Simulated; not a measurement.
# ScRu2: properties of a relaxed candidate, part 2 of 2

Aim: for this structure of ScRu2, see whether it has a gap, which orbitals make up the states near it and how charge is shared and see how the gap depends on the functional.

DFT PBE, scalar-relativistic, plane waves, PAW. Earlier steps stand in the parts before.

### 3 Variant: ecutwfc 22.0 Ry, accuracy medium

input.yaml

```yaml
crystal:
  lattice:
    - [5.1314821067, 0.0, 0.0]
    - [-2.5657410533, 4.4439938635, 0.0]
    - [0.0, 0.0, 8.6241052494]
  atoms:
    - { symbol: Sc, position: [0.3333333333, 0.6666666667, 0.4320746639] }
    - { symbol: Sc, position: [0.6666666667, 0.3333333333, 0.5679253361] }
    - { symbol: Sc, position: [0.6666666667, 0.3333333333, 0.9320746639] }
    - { symbol: Sc, position: [0.3333333333, 0.6666666667, 0.0679253361] }
    - { symbol: Ru, position: [0.1719947194, 0.3439894388, 0.75] }
    - { symbol: Ru, position: [0.1719947194, 0.8280052806, 0.75] }
    - { symbol: Ru, position: [0.3439894388, 0.1719947194, 0.25] }
    - { symbol: Ru, position: [0.8280052806, 0.6560105612, 0.25] }
    - { symbol: Ru, position: [0.6560105612, 0.8280052806, 0.75] }
    - { symbol: Ru, position: [0.0, 0.0, 0.0] }
    - { symbol: Ru, position: [0.8280052806, 0.1719947194, 0.25] }
    - { symbol: Ru, position: [0.0, 0.0, 0.5] }
basis:
  ecutwfc: "22.0 Ry"
kpoints:
  mp_grid: { grid: [12, 12, 6] }
hamiltonian:
  xc: pbe
scf:
  occupations: { method: gaussian, width: 0.1 }
output:
  forces: true
  eigenvalues: true
  stress: true
accuracy: medium
```

Command:

```
$ dft run input.yaml --threads 1 --pin off --max-ram 2560MiB --backend cpu --events-out ev --progress --plain --runs-dir out
```

The program printed, shortened:

```text
Warning: basis.ecutwfc = 299.325248705868 eV is below the records' recommended 420 eV, and the density's cutoff is lower with it unless basis.ecutrho_ratio is high enough to keep the records' density cutoff: compare with a run at a higher cutoff
Warning: RAYON_NUM_THREADS=1 ignored (pool sized by the plan → 1); use --threads N
[...]
Pseudopotentials: kind: paw
Pseudopotential: Sc, paw, valence charge 11, recommended cutoff 420 eV (normal), Sc.paw
Pseudopotential: Ru, paw, valence charge 16, recommended cutoff 420 eV (normal), Ru.paw
Functional definition: PBE
[...]
Crystal: 12 atoms, lattice volume = 196.666 Å³
Basis set: ecut = 299.325248705868 eV, 2323 PW (Γ), exchange–correlation on 60×60×100 points (8 copies of the dense FFT grid, shifted against one another)
Bands: 104, of which v1, the nominal top of the filled ones, is band 86 counted from 1 (85 counted from 0)
Symmetry: 24 space group operations
Space group: P63/mmc (ITA 194), of the structure as read, at distance tolerance 5.8e-5 Å
k-points: 76 of 864
[...]
SCF iter   7: F=-55575.843237 eV  HF=-55575.843237 eV  |F-HF|=2.64e-8  |Δ(HF+E_count)|=   1.39e-7  Δρ=3.59e-6  dr2=4.61e-8  ethr=5.81e-11  ⟨swp⟩=7.9  Hψ=26895  notcnv=0
[...]
SCF converged after 7 iterations
Free energy (F): -55575.843237 eV
[...]
E sigma→0 (E₀):  -55575.806757 eV
Entropy (-TS):   -0.072959 eV (-6.080 meV/atom)
Fermi energy:    17.539317 eV
[...]
--- Forces (eV/Å), atoms counted from 1 ---
  atom   1  Sc    -0.00000000    -0.00000000    -0.00131317
  atom   2  Sc     0.00000000     0.00000000     0.00131317
  atom   3  Sc     0.00000000     0.00000000    -0.00131317
  atom   4  Sc    -0.00000000    -0.00000000     0.00131317
  atom   5  Ru    -0.00000000    -0.06554918     0.00000000
  atom   6  Ru    -0.05676726     0.03277459     0.00000000
  atom   7  Ru    -0.05676726    -0.03277459     0.00000000
  atom   8  Ru     0.00000000     0.06554918    -0.00000000
[...]
--- Stress (GPa, compression-positive) ---
        0.218192       0.000000      -0.000000
       -0.000000       0.218192      -0.000000
       -0.000000      -0.000000       0.005003
  P = ⅓ Tr σ = 0.1471 GPa (1.471 kbar)
--- Band table (eV; the first three rows and the last of 76) ---
[...]
```

Wall time 29 s (1 thread of Intel Xeon Platinum 8488C (Sapphire Rapids), shared host); peak memory 0.95 GiB.

| run | ending | energy change | pressure (GPa) | gap (eV) | force (eV/Å) | cycles | time |
| --- | --- | --- | --- | --- | --- | --- | --- |
| step 2 | converged | 0 | 0.0 | 0.00 | 0.00 | 7 | 3.2 min |
| variant | converged | +120.1 meV/atom | 0.1 | 0.00 | 0.07 | 7 | 29 s |

Changing the cutoff and accuracy level moves the energy by +120.1 meV/atom, and the largest force goes from 0.00 to 0.07 eV/Å. The log warns that the cutoff is under what these potentials recommend, so the shift holds truncation error. These settings are too coarse to quote as the system's properties.

### 4 The same geometry with r2SCAN

input.yaml

```yaml
crystal:
  lattice:
    - [5.1314821067, 0.0, 0.0]
    - [-2.5657410533, 4.4439938635, 0.0]
    - [0.0, 0.0, 8.6241052494]
  atoms:
    - { symbol: Sc, position: [0.3333333333, 0.6666666667, 0.4320746639] }
    - { symbol: Sc, position: [0.6666666667, 0.3333333333, 0.5679253361] }
    - { symbol: Sc, position: [0.6666666667, 0.3333333333, 0.9320746639] }
    - { symbol: Sc, position: [0.3333333333, 0.6666666667, 0.0679253361] }
    - { symbol: Ru, position: [0.1719947194, 0.3439894388, 0.75] }
    - { symbol: Ru, position: [0.1719947194, 0.8280052806, 0.75] }
    - { symbol: Ru, position: [0.3439894388, 0.1719947194, 0.25] }
    - { symbol: Ru, position: [0.8280052806, 0.6560105612, 0.25] }
    - { symbol: Ru, position: [0.6560105612, 0.8280052806, 0.75] }
    - { symbol: Ru, position: [0.0, 0.0, 0.0] }
    - { symbol: Ru, position: [0.8280052806, 0.1719947194, 0.25] }
    - { symbol: Ru, position: [0.0, 0.0, 0.5] }
basis:
  ecutwfc: 500
kpoints:
  mp_grid: { grid: [12, 12, 6] }
  band_path:
    path:
      - [[0.0, 0.0, 0.0], [0.5, 0.0, 0.0], [0.33333333, 0.33333333, 0.0], [0.0, 0.0, 0.0], [0.0, 0.0, 0.5], [0.5, 0.0, 0.5], [0.33333333, 0.33333333, 0.5], [0.0, 0.0, 0.5]]
      - [[0.5, 0.0, 0.5], [0.5, 0.0, 0.0]]
      - [[0.33333333, 0.33333333, 0.5], [0.33333333, 0.33333333, 0.0]]
    npoints: 10
hamiltonian:
  xc: r2scan
scf:
  occupations: { method: gaussian, width: 0.1 }
  n_extra_bands: 30
output:
  forces: true
  stress: true
  eigenvalues: true
  populations: true
  dos: { projected: true, de: 0.02, nscf_kmesh: { grid: [15, 15, 8] } }
  bader: false
```

Command:

```
$ dft run input.yaml --threads 1 --pin off --max-ram 2560MiB --backend cpu --events-out ev --progress --plain --runs-dir out
```

The program printed:

```text
Warning: RAYON_NUM_THREADS=1 ignored (pool sized by the plan → 1); use --threads N
scf.n_extra_bands = 30 over 86 filled bands (N_el = 172.0): the run solves 116 bands
Engine: dft, x86_64-unknown-linux-gnu
Pseudopotentials: kind: paw
Pseudopotential: Sc, paw, valence charge 11, recommended cutoff 500 eV (meta_gga), Sc.paw
Pseudopotential: Ru, paw, valence charge 16, recommended cutoff 500 eV (meta_gga), Ru.paw
Functional definition: r2SCAN
  parameter k0 = 0.174
  parameter k1 = 0.065
  parameter a1 = 4.9479
  exchange = r2scan_x(k0 = k0, k1 = k1, a1 = a1)
  correlation = r2scan_c
Crystal: 12 atoms, lattice volume = 196.666 Å³
Basis set: ecut = 500 eV, 5035 PW (Γ), exchange–correlation on 160×160×256 points (64 copies of the dense FFT grid, shifted against one another)
Bands: 116, of which v1, the nominal top of the filled ones, is band 86 counted from 1 (85 counted from 0)
Symmetry: 24 space group operations
Space group: P63/mmc (ITA 194), of the structure as read, at distance tolerance 5.8e-5 Å
k-points: 76 of 864
Non-local potential: Sc, projectors of the file, l = 0: 3, l = 1: 2, l = 2: 3, l = 3: 1
Non-local potential: Ru, projectors of the file, l = 0: 3, l = 1: 2, l = 2: 2, l = 3: 1
PAW form: soft (Blöchl's): semilocal exchange-correlation on the pseudo side does not see the compensation charge
PAW frozen core: Sc, regenerated for the run's functional (the file was generated under x = pbe(κ = 0.804, μ = 0.2195149727645171), c = pbe(β = 0.06672455060314922))
PAW frozen core: Ru, regenerated for the run's functional (the file was generated under x = pbe(κ = 0.804, μ = 0.2195149727645171), c = pbe(β = 0.06672455060314922))
PAW one-centre angular grid: Sc, 590 points (default); XC on 160 Gauss nodes
PAW one-centre angular grid: Ru, 590 points (default); XC on 160 Gauss nodes
Initial density: superposition of atomic densities (neutral atoms: chi_scale 0, normalization atom), corrected by the library's trained network
Initial wavefunctions: pseudopotential atomic-orbital guess
Functional: x = r2scan, c = r2scan; τ floored in thin density (d = 2e-4 eV/Å³)
SCF iter   1: F=—  HF=-55692.896090 eV  |F-HF|=—  |Δ(HF+E_count)|=         —  Δρ=1.63e-2  dr2=9.20e-1  dr2_τ=7.50e-2  ethr=1.77e-3  ⟨swp⟩=5.0  Hψ=26572  notcnv=0  defer=14
preconditioner: auto → Kerker (q_TF=auto, 2.668 Å⁻¹)  [metal: Δε(μ)=0.003 eV  Ē_g=5.499 eV  σ=0.100 eV  W_gap=0.02  n_scr=66 (ndim 8)  ℏωp=23.1 eV  f_vac=0.000  D(μ)=13.37/eV (n_scr^D=134)]
SCF iter   2: F=—  HF=-55692.939369 eV  |F-HF|=—  |Δ(HF+E_count)|=   4.33e-2  Δρ=8.24e-3  dr2=1.47e-1  dr2_τ=3.27e-2  ethr=5.35e-4  ⟨swp⟩=2.0  Hψ=10719  notcnv=0  defer=1605
SCF iter   3: F=—  HF=-55692.940429 eV  |F-HF|=—  |Δ(HF+E_count)|=   1.06e-3  Δρ=5.50e-3  dr2=9.85e-2  dr2_τ=1.15e-2  ethr=8.56e-5  ⟨swp⟩=2.0  Hψ=9905  notcnv=0  defer=1605
SCF iter   4: F=—  HF=-55692.934540 eV  |F-HF|=—  |Δ(HF+E_count)|=   5.89e-3  Δρ=2.32e-3  dr2=1.10e-2  dr2_τ=1.25e-3  ethr=5.73e-5  ⟨swp⟩=2.0  Hψ=9381  notcnv=0  defer=1605
SCF iter   5: F=—  HF=-55692.934697 eV  |F-HF|=—  |Δ(HF+E_count)|=   1.58e-4  Δρ=6.96e-4  dr2=8.39e-4  dr2_τ=7.30e-5  ethr=6.39e-6  ⟨swp⟩=2.0  Hψ=13289  notcnv=0  defer=1605
SCF iter   6: F=—  HF=-55692.935049 eV  |F-HF|=—  |Δ(HF+E_count)|=   3.52e-4  Δρ=2.14e-4  dr2=1.90e-4  dr2_τ=7.77e-6  ethr=4.88e-7  ⟨swp⟩=2.0  Hψ=13564  notcnv=0  defer=1605
SCF iter   7: F=—  HF=-55692.935083 eV  |F-HF|=—  |Δ(HF+E_count)|=   3.38e-5  Δρ=7.60e-5  dr2=1.68e-5  dr2_τ=9.27e-7  ethr=1.11e-7  ⟨swp⟩=2.0  Hψ=10925  notcnv=0  defer=1605
SCF iter   8: F=—  HF=-55692.935479 eV  |F-HF|=—  |Δ(HF+E_count)|=   3.96e-4  Δρ=2.09e-5  dr2=1.63e-6  dr2_τ=1.12e-7  ethr=9.76e-9  ⟨swp⟩=2.0  Hψ=12277  notcnv=0  defer=1606
SCF iter   9: F=—  HF=-55692.935479 eV  |F-HF|=—  |Δ(HF+E_count)|=   3.72e-7  Δρ=8.58e-6  dr2=2.31e-7  dr2_τ=9.08e-9  ethr=9.50e-10  ⟨swp⟩=2.0  Hψ=9998  notcnv=0  defer=1606
SCF iter  10: F=-55692.935479 eV  HF=-55692.935479 eV  |F-HF|=6.58e-9  |Δ(HF+E_count)|=   4.51e-8  Δρ=2.01e-6  dr2=1.32e-8  dr2_τ=8.11e-10  ethr=5.81e-11  ⟨swp⟩=8.1  Hψ=33184  notcnv=0
SCF 1 converged in 10 iterations: F = -55692.935479 eV  dr2 = 1.32e-8
NSCF: frozen V_eff on 93 k-points
NSCF: frozen V_eff on 135 k-points
SCF converged after 10 iterations
Free energy (F): -55692.935479 eV
Harris-Foulkes:  -55692.935479 eV  (|F-HF|=6.58e-9)
Internal energy: -55692.865784 eV  (E = F + TS)
E sigma→0 (E₀):  -55692.900631 eV
Entropy (-TS):   -0.069696 eV (-5.808 meV/atom)
Fermi energy:    17.510206 eV
--- Per-component energies (eV) ---
  E_band       = -1619.097827
  E_kinetic    = 5159.699596
  E_local      = -15792.107454  (includes V_loc(G=0)·N_el)
  E_nonlocal   = 3066.774465
  E_hartree    = 5388.489313
  E_xc         = -1876.471503
  E_vxc        = -2706.184994  (∫ρ·V_xc dr)
  E_paw        = -31687.127787  (= ΣΔE_a)
  E_vpaw       = -2313.573839  (= ΣTr[D̂ρ^β])
  E_aug_tail   = 0.000708  (compensation charges beyond the density's cutoff)
  E_vtau       = 189.325059  (kinetic-family band-sum trace: ∫τ·v_τ [+ j·A + Jᵃ·Aᵃ] dr)
  E_ewald      = -19948.681510
  E_core_change = -3.441612  (= ΣΔE_core)
  E_smearing   = -0.069696  (= −TS)
  E_closure    = 0.000000  (closes the sum)
  Σ components = -55692.935479   (vs F -55692.935479, Δ=0.00e0)
--- Forces (eV/Å), atoms counted from 1 ---
  atom   1  Sc    -0.00000000    -0.00000000    -0.02356088
  atom   2  Sc     0.00000000     0.00000000     0.02356088
  atom   3  Sc     0.00000000     0.00000000    -0.02356088
  atom   4  Sc    -0.00000000    -0.00000000     0.02356088
  atom   5  Ru     0.00000000     0.06093060     0.00000000
  atom   6  Ru     0.05276745    -0.03046530     0.00000000
  atom   7  Ru     0.05276745     0.03046530     0.00000000
  atom   8  Ru    -0.00000000    -0.06093060    -0.00000000
  atom   9  Ru    -0.05276745    -0.03046530     0.00000000
  atom  10  Ru     0.00000000    -0.00000000     0.00000000
  atom  11  Ru    -0.05276745     0.03046530    -0.00000000
  atom  12  Ru     0.00000000     0.00000000     0.00000000
  max |Σ_I F_I| component: 6.94e-18 eV/Å
--- Stress (GPa, compression-positive) ---
       -3.614788      -0.000000      -0.000000
       -0.000000      -3.614788      -0.000000
       -0.000000      -0.000000      -2.551553
  P = ⅓ Tr σ = -3.2604 GPa (-32.604 kbar)
--- Band table (eV; the first three rows and the last of 76) ---
  k-point 0: bands = ["-57.3975", "-57.3846", "-57.2079", "-57.2079", "-57.2079", "-57.2079", "-57.0572", "-57.0438", "-34.0169", "-34.0022", "-33.9774", "-33.9617", "-27.4781", "-27.3969", "-26.8438", "-26.7706", "-26.7706", "-26.7527", "-26.7527", "-26.5499", "-26.5415", "-26.5415", "-26.3906", "-26.3906", "-26.2930", "-26.2375", "-26.2375", "-26.0883", "-26.0883", "-26.0805", "-26.0752", "-26.0752", "-26.0642", "-26.0641", "-26.0615", "-26.0615", "-11.7338", "-11.7225", "-11.7013", "-11.7013", "-11.6899", "-11.6899", "-11.5821", "-11.5649", "-11.5545", "-11.5545", "-11.5411", "-11.5411", "10.2347", "11.2620", "11.4158", "11.9423", "12.5967", "12.7483", "12.7483", "12.9296", "13.0747", "13.0747", "13.2237", "13.3206", "13.3206", "13.4651", "13.9165", "13.9165", "14.2485", "14.2485", "14.6264", "14.9978", "14.9978", "15.2306", "15.2306", "15.6212", "15.6212", "15.8942", "17.0373", "17.1407", "17.1407", "17.3359", "17.3359", "17.4108", "17.4108", "17.4687", "17.5703", "17.6529", "17.6529", "17.8746", "17.8746", "17.8891", "17.9086", "17.9086", "18.1380", "18.1380", "18.5913", "18.8781", "18.8781", "19.1420", "19.1420", "19.3370", "19.7887", "19.7887", "20.2077", "20.2077", "20.5079", "20.5094", "20.5111", "20.5111", "21.2585", "21.4052", "21.4052", "21.4403", "21.5492", "21.5492", "21.8378", "23.1285", "23.1285", "23.5729"]
  k-point 1: bands = ["-57.3966", "-57.3855", "-57.2079", "-57.2079", "-57.2079", "-57.2079", "-57.0562", "-57.0446", "-34.0162", "-34.0038", "-33.9758", "-33.9625", "-27.4736", "-27.4037", "-26.8275", "-26.7697", "-26.7697", "-26.7543", "-26.7543", "-26.5800", "-26.5338", "-26.5338", "-26.4071", "-26.4071", "-26.2674", "-26.2216", "-26.2216", "-26.0990", "-26.0990", "-26.0899", "-26.0707", "-26.0707", "-26.0642", "-26.0641", "-26.0616", "-26.0616", "-11.7328", "-11.7230", "-11.7006", "-11.7006", "-11.6907", "-11.6907", "-11.5813", "-11.5662", "-11.5536", "-11.5536", "-11.5420", "-11.5420", "10.2963", "11.1720", "11.4430", "12.0139", "12.4182", "12.7633", "12.7633", "12.8536", "13.0285", "13.0285", "13.2475", "13.3910", "13.3910", "13.4713", "13.9486", "13.9486", "14.1602", "14.1602", "14.7350", "14.7350", "14.9136", "15.5490", "15.5490", "15.7355", "15.7355", "15.9586", "16.9404", "16.9897", "16.9897", "17.2564", "17.2564", "17.4093", "17.4093", "17.4753", "17.5634", "17.5635", "17.5635", "17.6353", "17.8947", "17.8947", "17.9250", "17.9250", "18.2275", "18.2275", "18.7446", "18.9104", "18.9104", "19.2101", "19.2101", "19.5238", "19.7600", "19.7600", "20.1997", "20.1997", "20.4874", "20.4874", "20.5080", "20.5093", "20.7028", "21.4065", "21.4065", "21.5552", "21.5552", "21.7009", "21.9304", "23.1430", "23.1430", "23.3645"]
  k-point 2: bands = ["-57.3944", "-57.3879", "-57.2079", "-57.2079", "-57.2079", "-57.2079", "-57.0537", "-57.0470", "-34.0141", "-34.0072", "-33.9722", "-33.9647", "-27.4609", "-27.4210", "-26.7826", "-26.7671", "-26.7671", "-26.7583", "-26.7583", "-26.6457", "-26.5122", "-26.5122", "-26.4424", "-26.4424", "-26.2144", "-26.1878", "-26.1878", "-26.1215", "-26.1215", "-26.1174", "-26.0662", "-26.0662", "-26.0642", "-26.0641", "-26.0623", "-26.0623", "-11.7303", "-11.7246", "-11.6986", "-11.6986", "-11.6929", "-11.6929", "-11.5786", "-11.5699", "-11.5510", "-11.5510", "-11.5443", "-11.5443", "10.4688", "10.9668", "11.5316", "11.9593", "12.3062", "12.6827", "12.8058", "12.8058", "12.9475", "12.9475", "13.3058", "13.4505", "13.5445", "13.5445", "13.9575", "13.9575", "14.0510", "14.0510", "14.4437", "14.4437", "15.5471", "16.0015", "16.0015", "16.0069", "16.0069", "16.1258", "16.6867", "16.6867", "16.7206", "16.9453", "16.9453", "17.0814", "17.4083", "17.4083", "17.4624", "17.4624", "17.4937", "17.5445", "17.8914", "17.8914", "17.9352", "17.9352", "18.4809", "18.4809", "18.9110", "18.9110", "19.0644", "19.3481", "19.3481", "19.6691", "19.6691", "19.9719", "20.1032", "20.2276", "20.2276", "20.4186", "20.4186", "20.5083", "20.5090", "21.2679", "21.4258", "21.4258", "21.5375", "21.5375", "22.3871", "23.0286", "23.2440", "23.2440"]
  k-point 75: bands = ["-57.3283", "-57.3283", "-57.2756", "-57.2756", "-57.2080", "-57.2080", "-57.0466", "-57.0466", "-33.9983", "-33.9983", "-33.9818", "-33.9818", "-27.0420", "-27.0420", "-26.9086", "-26.9086", "-26.6127", "-26.6127", "-26.5708", "-26.5708", "-26.5663", "-26.5663", "-26.4811", "-26.4811", "-26.3157", "-26.3157", "-26.2978", "-26.2978", "-26.2227", "-26.2227", "-26.1253", "-26.1253", "-26.1202", "-26.1202", "-26.0822", "-26.0822", "-11.7418", "-11.7418", "-11.7206", "-11.7206", "-11.6646", "-11.6646", "-11.5922", "-11.5922", "-11.5431", "-11.5431", "-11.5273", "-11.5273", "12.5745", "12.5745", "13.0610", "13.0610", "13.1233", "13.1233", "13.3194", "13.3194", "13.8463", "13.8463", "13.8676", "13.8676", "13.9370", "13.9370", "14.1282", "14.1282", "14.3766", "14.3766", "14.4137", "14.4137", "14.6628", "14.6628", "14.6887", "14.6887", "15.0670", "15.0670", "15.5995", "15.5995", "15.7999", "15.7999", "16.3282", "16.3282", "16.4316", "16.4316", "16.5979", "16.5979", "16.8536", "16.8536", "17.3774", "17.3774", "17.5882", "17.5882", "18.5726", "18.5726", "18.8995", "18.8995", "19.2780", "19.2780", "19.5109", "19.5109", "19.6676", "19.6676", "19.8459", "19.8459", "20.4621", "20.4621", "20.5180", "20.5180", "20.8878", "20.8878", "21.2862", "21.2862", "21.3012", "21.3012", "21.4058", "21.4058", "22.3546", "22.3546"]
--- Löwdin populations: 12 sites ---
  site symbol       q [e]
     0     Sc     10.4274
     1     Sc     10.4274
     2     Sc     10.4274
     3     Sc     10.4274
     4     Ru     16.1516
     5     Ru     16.1516
     6     Ru     16.1516
     7     Ru     16.1516
     8     Ru     16.1516
     9     Ru     16.1535
    10     Ru     16.1516
    11     Ru     16.1535
  spilling = 0.006242 (of n_electrons = 172.000000)
```

Wall time 5.3 min (1 thread of Intel Xeon Platinum 8488C (Sapphire Rapids), shared host); peak memory 2.1 GiB.

By site:

```
atom  Löwdin electrons
 Sc1             10.43
 Sc2             10.43
 Sc3             10.43
 Sc4             10.43
 Ru5             16.15
 Ru6             16.15
 Ru7             16.15
 Ru8             16.15
 Ru9             16.15
Ru10             16.15
Ru11             16.15
Ru12             16.15
```

The Löwdin counts miss 1.07 of the 172 electrons, which the atomic orbitals do not span, so they are no charges.

bands.tsv at the labelled points (eV, zero at the Fermi level; the bands nearest the Fermi level):

| point | band 83 | band 84 | band 85 | band 86 | band 87 | band 88 | band 89 | band 90 |
| --- | --- | --- | --- | --- | --- | --- | --- | --- |
| Γ | 0.06 | 0.14 | 0.14 | 0.36 | 0.36 | 0.38 | 0.40 | 0.40 |
| M | -0.73 | -0.18 | -0.05 | 0.06 | 0.16 | 0.17 | 0.29 | 0.45 |
| K | -0.59 | -0.59 | -0.57 | -0.20 | -0.20 | -0.12 | 0.81 | 0.81 |
| Γ | 0.06 | 0.14 | 0.14 | 0.36 | 0.36 | 0.38 | 0.40 | 0.40 |
| A | -0.09 | -0.09 | 0.01 | 0.01 | 0.40 | 0.40 | 0.40 | 0.40 |
| L | -0.68 | -0.68 | -0.60 | -0.60 | -0.22 | -0.22 | 0.26 | 0.26 |
| H | -0.91 | -0.91 | -0.66 | -0.66 | -0.13 | -0.13 | 0.08 | 0.08 |
| A | -0.09 | -0.09 | 0.01 | 0.01 | 0.40 | 0.40 | 0.40 | 0.40 |
| L | -0.68 | -0.68 | -0.60 | -0.60 | -0.22 | -0.22 | 0.26 | 0.26 |
| M | -0.73 | -0.18 | -0.05 | 0.06 | 0.16 | 0.17 | 0.29 | 0.45 |
| H | -0.91 | -0.91 | -0.66 | -0.66 | -0.13 | -0.13 | 0.08 | 0.08 |
| K | -0.59 | -0.59 | -0.57 | -0.20 | -0.20 | -0.12 | 0.81 | 0.81 |

Counts of states by energy window (eV from the Fermi level), total and by projection:

```
from  to  total  Sc 3d  Ru 5s  Ru 4d
  -7  -6   1.19   0.01   0.56   0.41
  -6  -5   4.51   0.09   1.15   2.77
  -5  -4  14.15   0.83   1.46  10.66
  -4  -3  15.94   1.01   0.85  13.54
  -3  -2  14.35   1.36   1.06  11.26
  -2  -1  13.83   1.95   0.92  10.23
  -1   0  11.89   1.62   0.41   9.28
   0   1   9.26   2.01   0.28   6.39
   1   2  13.23   5.93   0.30   5.82
   2   3  14.33   8.02   0.38   5.27
   3   4  14.37  10.80   0.46   2.34
```

The solved bands begin to run out at 4.4 eV, so nothing above is shown.

Below -7 eV lie 96 or so more states.

### 5 Comparison of the levels of theory

| level | gap (eV) | pressure (GPa) | CPU time | against the first |
| --- | --- | --- | --- | --- |
| PBE | 0.00 | 0.0 | 3.2 min | × 1 |
| r2SCAN | 0.00 | -3.3 | 5.3 min | × 1.6 |

All at the geometry relaxed with the first.

### 6 Results

What follows sums up all 2 parts.

```
                          quantity                  value
                               gap           none (metal)
         states at the Fermi level  13.59 per eV per cell
                      gap (r2SCAN)           none (metal)
states at the Fermi level (r2SCAN)  12.57 per eV per cell
```

What this shows: Bands cross the Fermi level: a metal at this level of theory. Of the projected weight within 0.25 eV of the Fermi level, the largest part is Ru 4d (79 %). All levels find a metal. At this fixed cell r2SCAN gives -3.3 GPa, so it would relax to a smaller volume.
